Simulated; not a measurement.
# GaCl+ (quartet): correlated methods under varied settings, part 2 of 2

Gaussian basis; the settings change from run to run. The steps go on from the part before.

**5. BCCD on UHF/STO-3G**

in.yaml

```yaml
crystal:
  periodic: [false, false, false]
  atoms:
    - {symbol: Cl, position_ang: [0.000000, 0.000000, 0.000000]}
    - {symbol: Ga, position_ang: [0.000000, 0.000000, 2.088600]}
basis:
  gaussian: {orbitals: STO-3G}
total_charge: 1
magnetization: {spin_polarized: true, initial_magnetization: 3}
hamiltonian: {pseudopotentials: {relativity: scalar}}
correlation: {method: bccd, electrons: outside_noble_gas}
```

Started as:

```sh
> dft run in.yaml --threads 1 --pin off --events-out ev --progress --plain --max-ram 2393MiB
```

Standard output:

```text
Functional definition: HF
  name "HF"
  cite "Fock, Z. Phys. 61, 126 (1930) doi:10.1007/BF01340294"
  parent pbe
  exchange = exact_x
  correlation = 0
270 factors; integrals over basis functions are off by at most 1.6e-5 eV
mean field evaluation 1: about -64512.4085 eV, gradient 2.7e1 eV
mean field evaluation 2: about -64512.4242 eV, gradient 2.7e1 eV
mean field evaluation 4: about -64519.6187 eV, gradient 3.0e0 eV
mean field evaluation 8: about -64519.7774 eV, gradient 9.7e-3 eV
mean field evaluation 16: about -64519.8803 eV, gradient 6.4e-2 eV
mean field evaluation 32: about -64519.8798 eV, gradient 9.2e-3 eV
mean field evaluation 64: about -64518.1335 eV, gradient 5.4e-4 eV
mean field evaluation 96: about -64514.2008 eV, gradient 2.2e1 eV
mean field evaluation 128: about -64518.0961 eV, gradient 5.6e-1 eV
mean field evaluation 160: about -64519.6049 eV, gradient 2.0e-1 eV
mean field evaluation 192: about -64518.7143 eV, gradient 1.6e0 eV
mean field evaluation 224: about -64518.2126 eV, gradient 6.9e-1 eV
mean field evaluation 256: about -64519.8795 eV, gradient 1.2e-1 eV
mean field evaluation 288: about -64519.5024 eV, gradient 3.3e0 eV
mean field evaluation 320: about -64518.2835 eV, gradient 3.9e-3 eV
mean field evaluation 352: about -64519.8801 eV, gradient 1.5e-6 eV
mean field evaluation 384: about -64518.0399 eV, gradient 1.9e0 eV
mean field evaluation 416: about -64519.5983 eV, gradient 2.9e-1 eV
mean field evaluation 448: about -64518.4209 eV, gradient 3.2e-1 eV
mean field evaluation 480: about -64518.0251 eV, gradient 2.5e-4 eV
mean field evaluation 512: about -64518.2824 eV, gradient 8.1e-2 eV
mean field evaluation 544: about -64518.4258 eV, gradient 3.6e-4 eV
mean field evaluation 576: about -64518.1352 eV, gradient 3.4e-1 eV
mean field evaluation 608: about -64518.0816 eV, gradient 1.8e0 eV
mean field evaluation 640: about -64518.1328 eV, gradient 6.4e-3 eV
mean field evaluation 672: about -64518.0252 eV, gradient 8.7e-2 eV
mean field evaluation 704: about -64519.5275 eV, gradient 3.6e-1 eV
mean field evaluation 736: about -64518.0828 eV, gradient 2.9e-1 eV
mean field evaluation 768: about -64517.8765 eV, gradient 3.0e-1 eV
mean field evaluation 800: about -64518.0248 eV, gradient 2.0e0 eV
mean field evaluation 832: about -64519.8544 eV, gradient 2.1e-3 eV
mean field evaluation 864: about -64519.5497 eV, gradient 1.0e0 eV
mean field evaluation 896: about -64518.3154 eV, gradient 6.6e-3 eV
mean field evaluation 928: about -64518.0197 eV, gradient 3.4e-1 eV
mean field evaluation 960: about -64519.8804 eV, gradient 5.6e-2 eV
mean field evaluation 992: about -64518.3154 eV, gradient 1.1e-2 eV
mean field evaluation 1024: about -64517.9988 eV, gradient 8.6e-1 eV
mean field evaluation 1056: about -64518.3154 eV, gradient 8.8e-4 eV
mean field evaluation 1088: about -64515.4019 eV, gradient 6.2e0 eV
mean field evaluation 1120: about -64519.5254 eV, gradient 1.0e-2 eV
mean field evaluation 1152: about -64519.7762 eV, gradient 2.0e-1 eV
mean field evaluation 1184: about -64518.3154 eV, gradient 1.1e-2 eV
mean field evaluation 1216: about -64517.9999 eV, gradient 8.5e-1 eV
mean field evaluation 1248: about -64518.1328 eV, gradient 6.7e-3 eV
mean field evaluation 1280: about -64519.8776 eV, gradient 2.9e-1 eV
mean field evaluation 1312: about -64517.8777 eV, gradient 1.7e-2 eV
mean field evaluation 1344: about -64517.8387 eV, gradient 6.5e0 eV
mean field evaluation 1376: about -64518.3987 eV, gradient 1.9e-1 eV
mean field evaluation 1408: about -64518.2223 eV, gradient 1.9e-1 eV
mean field evaluation 1440: about -64518.0246 eV, gradient 1.7e-1 eV
mean field evaluation 1472: about -64517.3514 eV, gradient 5.8e0 eV
mean field evaluation 1504: about -64519.7792 eV, gradient 4.0e-2 eV
mean field evaluation 1536: about -64519.5781 eV, gradient 3.9e-2 eV
mean field evaluation 1568: about -64519.5254 eV, gradient 2.5e-2 eV
mean field evaluation 1600: about -64518.2840 eV, gradient 3.4e-2 eV
mean field evaluation 1632: about -64518.1328 eV, gradient 2.5e-3 eV
mean field evaluation 1664: about -64518.1161 eV, gradient 2.6e0 eV
mean field evaluation 1696: about -64517.8867 eV, gradient 2.6e0 eV
mean field evaluation 1728: about -64519.8800 eV, gradient 2.4e-2 eV
mean field evaluation 1760: about -64518.3460 eV, gradient 1.8e0 eV
mean field evaluation 1792: about -64518.3154 eV, gradient 1.7e-4 eV
mean field evaluation 1824: about -64518.1171 eV, gradient 6.7e-1 eV
mean field evaluation 1856: about -64517.2767 eV, gradient 6.9e0 eV
mean field evaluation 1888: about -64515.2613 eV, gradient 5.0e0 eV
mean field evaluation 1920: about -64519.8524 eV, gradient 6.2e-3 eV
mean field evaluation 1952: about -64519.8530 eV, gradient 1.7e-2 eV
mean field evaluation 1984: about -64519.6239 eV, gradient 3.2e-1 eV
mean field evaluation 2016: about -64518.2830 eV, gradient 2.8e-3 eV
mean field evaluation 2048: about -64517.7918 eV, gradient 7.6e-2 eV
mean field evaluation 2080: about -64517.8770 eV, gradient 2.8e-4 eV
mean field evaluation 2112: about -64518.0911 eV, gradient 3.7e-1 eV
mean field evaluation 2144: about -64516.7539 eV, gradient 1.8e-1 eV
mean field evaluation 2176: about -64519.7774 eV, gradient 1.0e-3 eV
mean field evaluation 2208: about -64519.5782 eV, gradient 3.0e-4 eV
mean field evaluation 2240: about -64519.6730 eV, gradient 3.5e-1 eV
mean field evaluation 2272: about -64518.0137 eV, gradient 8.3e-1 eV
mean field evaluation 2304: about -64518.0253 eV, gradient 1.2e-2 eV
mean field evaluation 2336: about -64518.0833 eV, gradient 5.0e-2 eV
mean field evaluation 2368: about -64518.1642 eV, gradient 2.9e-1 eV
mean field evaluation 2400: about -64516.5712 eV, gradient 1.3e-2 eV
mean field evaluation 2432: about -64517.8770 eV, gradient 4.5e-4 eV
mean field -64519.88013982 eV, -2371.0618619930 hartree, gradient 1.5e-6 eV, S^2 3.759922; 41 other end points of the search recorded, 0 dependent functions left out
determinant -64519.88013982 eV, -2371.0618619930 hartree, with singles and doubles -64520.29750105 eV, -2371.0771997353 hartree
determinant -64519.85241828 eV, -2371.0608432452 hartree, with singles and doubles -64520.64294298 eV, -2371.0898944920 hartree
determinant -64519.77743335 eV, -2371.0580875998 hartree, with singles and doubles -64520.15765128 eV, -2371.0720603510 hartree
determinant -64519.57820439 eV, -2371.0507660706 hartree, with singles and doubles -64520.32714170 eV, -2371.0782890088 hartree
determinant -64519.52539333 eV, -2371.0488252999 hartree, with singles and doubles -64519.96262215 eV, -2371.0648931627 hartree
determinant -64518.42580928 eV, -2371.0084163313 hartree, with singles and doubles -64518.75439428 eV, -2371.0204916072 hartree
determinant -64518.31542126 eV, -2371.0043596463 hartree, with singles and doubles -64519.01890009 eV, -2371.0302120165 hartree
determinant -64518.28232995 eV, -2371.0031435633 hartree, with singles and doubles -64518.97296088 eV, -2371.0285237818 hartree
determinant -64518.24809484 eV, -2371.0018854463 hartree, with singles and doubles -64518.58656721 eV, -2371.0143240763 hartree
determinant -64518.13284499 eV, -2370.9976500921 hartree, with singles and doubles -64518.85217077 eV, -2371.0240848271 hartree
determinant -64518.12139634 eV, -2370.9972293622 hartree, with singles and doubles -64518.34099269 eV, -2371.0052993792 hartree
determinant -64518.08328469 eV, -2370.9958287847 hartree, with singles and doubles -64518.37557247 eV, -2371.0065701627 hartree
determinant -64518.02513647 eV, -2370.9936918771 hartree, with singles and doubles -64518.73168599 eV, -2371.0196570929 hartree
determinant -64517.87701150 eV, -2370.9882483850 hartree, with singles and doubles -64518.17483827 eV, -2370.9991933169 hartree
determinant -64517.79185338 eV, -2370.9851188817 hartree, with singles and doubles -64518.52841723 eV, -2371.0121871038 hartree
determinant -64516.80100049 eV, -2370.9487057095 hartree, with singles and doubles -64516.90090599 eV, -2370.9523771691 hartree
determinant -64516.57082523 eV, -2370.9402469247 hartree, with singles and doubles -64516.67632546 eV, -2370.9441239869 hartree
determinant -64519.88013982 eV, -2371.0618619930 hartree, with singles and doubles -64520.29765341 eV, -2371.0772053344 hartree
determinant -64519.85241828 eV, -2371.0608432452 hartree, with singles and doubles -64520.64210512 eV, -2371.0898637011 hartree
determinant -64519.77743335 eV, -2371.0580875998 hartree, with singles and doubles -64520.15750411 eV, -2371.0720549427 hartree
determinant -64519.57820439 eV, -2371.0507660706 hartree, with singles and doubles -64520.32665956 eV, -2371.0782712908 hartree
19 core orbitals not correlated: weight in the atoms' cores, before any rotation towards them, 0.355 or more for the frozen orbitals, at most 0.197 for the correlated occupied ones
reference -64519.85241828 eV, -2371.0608432452 hartree; 6, 3 occupied and 2, 5 virtual orbitals, 270 factors
second order -0.59010467 eV of doubles, -0.00000000 eV of singles
cycle   1  -0.70473495 eV  change   -1.1e-1 eV  update   7.1e-2
cycle   2  -0.79497179 eV  change   -9.0e-2 eV  update   2.6e-2
cycle   3  -0.81669329 eV  change   -2.2e-2 eV  update   1.6e-2
cycle   4  -0.81615518 eV  change    5.4e-4 eV  update   6.1e-3
cycle   5  -0.82069152 eV  change   -4.5e-3 eV  update   2.4e-3
cycle   6  -0.81807680 eV  change    2.6e-3 eV  update   1.1e-3
cycle   7  -0.81881821 eV  change   -7.4e-4 eV  update   5.9e-4
cycle   8  -0.81907664 eV  change   -2.6e-4 eV  update   2.1e-4
cycle   9  -0.81905599 eV  change    2.1e-5 eV  update   7.1e-5
cycle  10  -0.81906353 eV  change   -7.5e-6 eV  update   3.0e-5
cycle  11  -0.81906563 eV  change   -2.1e-6 eV  update   1.6e-5
cycle  12  -0.81906971 eV  change   -4.1e-6 eV  update   6.6e-6
Total energy: -64520.67148800 eV, -2371.0909435020 hartree
Relativity: scalar
```

Run time: 32 s. Hardware: 1 thread of AMD EPYC, shared host.

From the report: ⟨S²⟩ of the determinant 3.759 (pure quartet: 3.75); correlation -0.8191 eV; largest double amplitude 0.08.

**6. CCSD/cc-pVDZ**

in.yaml

```yaml
crystal:
  periodic: [false, false, false]
  atoms:
    - {symbol: Cl, position_ang: [0.000000, 0.000000, 0.000000]}
    - {symbol: Ga, position_ang: [0.000000, 0.000000, 2.088600]}
basis:
  gaussian: {orbitals: cc-pVDZ}
total_charge: 1
magnetization: {spin_polarized: true, initial_magnetization: 3}
hamiltonian: {xc: {name: r2SCAN}}
correlation: {method: ccsd, electrons: outside_noble_gas}
```

The command is unchanged.

Standard output:

```text
Functional definition: r2SCAN
  name "r2SCAN"
  cite "Furness, Kaplan, Ning, Perdew & Sun, J. Phys. Chem. Lett. 11, 8208 (2020) doi:10.1021/acs.jpclett.0c02405"
  cite "Furness, Kaplan, Ning, Perdew & Sun, J. Phys. Chem. Lett. 11, 9248 (2020) doi:10.1021/acs.jpclett.0c03077"
  parent r2scan
  parameter k0 = 0.174
  parameter k1 = 0.065
  parameter a1 = 4.9479
  exchange = r2scan_x(k0 = k0, k1 = k1, a1 = a1)
  correlation = r2scan_c
521 factors; integrals over basis functions are off by at most 3.9e-4 eV
mean field evaluation 1: about -64883.0246 eV, gradient 1.5e1 eV
mean field evaluation 2: about -64883.0190 eV, gradient 1.5e1 eV
mean field evaluation 4: about -64884.5512 eV, gradient 2.0e0 eV
mean field evaluation 8: about -64884.5766 eV, gradient 8.9e-3 eV
mean field evaluation 16: about -64884.6607 eV, gradient 7.5e-1 eV
mean field evaluation 32: about -64884.5766 eV, gradient 1.5e-5 eV
mean field evaluation 64: about -64884.7853 eV, gradient 1.5e-1 eV
mean field evaluation 96: about -64884.5741 eV, gradient 1.2e-1 eV
mean field -64884.78536185 eV, -2384.4718815608 hartree, gradient 3.3e-6 eV, S^2 3.755821; 9 other end points of the search recorded, 0 dependent functions left out
19 core orbitals not correlated: weight in the atoms' cores, before any rotation towards them, 0.789 or more for the frozen orbitals, at most 0.215 for the correlated occupied ones
reference -64825.12955404 eV, -2382.2795710601 hartree; 6, 3 occupied and 20, 23 virtual orbitals, 521 factors
second order -3.45939645 eV of doubles, -0.13912434 eV of singles
cycle   1  -3.97303447 eV  change   -3.8e-1 eV  update   4.2e-2
cycle   2  -4.07719040 eV  change   -1.0e-1 eV  update   1.5e-2
cycle   3  -4.09402621 eV  change   -1.7e-2 eV  update   6.4e-3
cycle   4  -4.09531561 eV  change   -1.3e-3 eV  update   4.0e-3
cycle   5  -4.09646389 eV  change   -1.1e-3 eV  update   2.9e-3
cycle   6  -4.09733162 eV  change   -8.7e-4 eV  update   1.8e-3
cycle   7  -4.09789537 eV  change   -5.6e-4 eV  update   1.0e-3
cycle   8  -4.09807767 eV  change   -1.8e-4 eV  update   4.4e-4
cycle   9  -4.09804754 eV  change    3.0e-5 eV  update   1.3e-4
cycle  10  -4.09806582 eV  change   -1.8e-5 eV  update   4.1e-5
cycle  11  -4.09806627 eV  change   -4.5e-7 eV  update   1.4e-5
cycle  12  -4.09806543 eV  change    8.4e-7 eV  update   5.3e-6
Total energy: -64829.22761947 eV, -2382.4301721867 hartree
```

Run time: 23 s. Hardware: 1 thread of AMD EPYC, shared host.

From the report: ⟨S²⟩ of the determinant 3.756 (pure quartet: 3.75); correlation -4.0981 eV; T1 0.020; largest double amplitude 0.05. The orbitals are Kohn-Sham ones, so correlation energy and T1 don't compare with those on Hartree-Fock orbitals.

**7. CISD/def2-mTZVP**

in.yaml

```yaml
crystal:
  periodic: [false, false, false]
  atoms:
    - {symbol: Cl, position_ang: [0.000000, 0.000000, 0.000000]}
    - {symbol: Ga, position_ang: [0.000000, 0.000000, 2.088600]}
basis:
  gaussian: {orbitals: def2-mTZVP}
total_charge: 1
magnetization: {spin_polarized: false, initial_magnetization: 3}
correlation: {active_space: {ras: {orbitals: [3, 3, 33], electrons: 9, max_holes: 2, max_particles: 2}, fixed_orbitals: true}}
accuracy: high
output: {forces: true}
```

Same command.

Standard output:

```text
Functional definition: HF
  name "HF"
  cite "Fock, Z. Phys. 61, 126 (1930) doi:10.1007/BF01340294"
  parent pbe
  exchange = exact_x
  correlation = 0
909 factors; integrals over basis functions are off by at most 4.2e-9 eV
mean field evaluation 1: about -64825.5994 eV, gradient 1.0e1 eV
mean field evaluation 2: about -64825.6082 eV, gradient 1.0e1 eV
mean field evaluation 4: about -64826.4395 eV, gradient 1.8e0 eV
mean field evaluation 8: about -64826.4553 eV, gradient 7.7e-5 eV
mean field evaluation 16: about -64826.4742 eV, gradient 3.4e-3 eV
mean field evaluation 32: about -64826.2514 eV, gradient 1.5e-8 eV
mean field evaluation 64: about -64826.2514 eV, gradient 5.2e-4 eV
mean field evaluation 96: about -64826.2514 eV, gradient 6.1e-5 eV
mean field -64826.45527754 eV, -2382.3282905000 hartree, gradient 9.9e-8 eV, S^2 3.750000; 10 other end points of the search recorded, 0 dependent functions left out
reference -64826.45527754 eV, -2382.3282905000 hartree; 25, 22 occupied and 33, 36 virtual orbitals, 909 factors
state -64830.27626135 eV, -2382.4687090651 hartree
the calculation of the forces begins
Total energy: -64830.27626135 eV, -2382.4687090651 hartree
Atom 0 at     0.000000     0.000000     0.000000 Å, force     0.000000    -0.000000    -5.688297 eV/Å
Atom 1 at     0.000000     0.000000     2.088600 Å, force    -0.000000     0.000000     5.688297 eV/Å
Dipole moment:    -0.000000     0.000000    -0.374928 e Å
```

Run time: 19 s. Hardware: 1 thread of AMD EPYC, shared host.

From the report: 33,947 determinants.

**8. All runs side by side**

```csv
level,correlated,functions,energy (eV),time
"MRCISD+Q(relaxed)(5,4)/def2-SVP (mean of several states)",outside noble gas,50,-64818.3912,6 s
CCSD(T) on ROHF/cc-pVTZ,outside noble gas,77,-64833.6383,4.2 s
HF/6-31G,,42,-64816.3371,4 s
BCCD on UHF/STO-3G (relativity set),outside noble gas,27,-64520.6715,32 s
CCSD/cc-pVDZ (on r2SCAN orbitals),outside noble gas,45,-64829.2276,23 s
CISD/def2-mTZVP,outside noble gas,58,-64830.2763,19 s
```

**9. Results**

This closing draws on all 2 parts.

| quantity | value |
| --- | --- |
| runs | 6 |
| quickest | HF/6-31G, 4 s |
| slowest | BCCD on UHF/STO-3G (relativity set), 32 s |

What this shows: Total energies in different bases, with other cores or another treatment of relativity can't be set against each other. BCCD on UHF/STO-3G (relativity set) took 8 times as long as HF/6-31G; the jobs differ in more than the method.
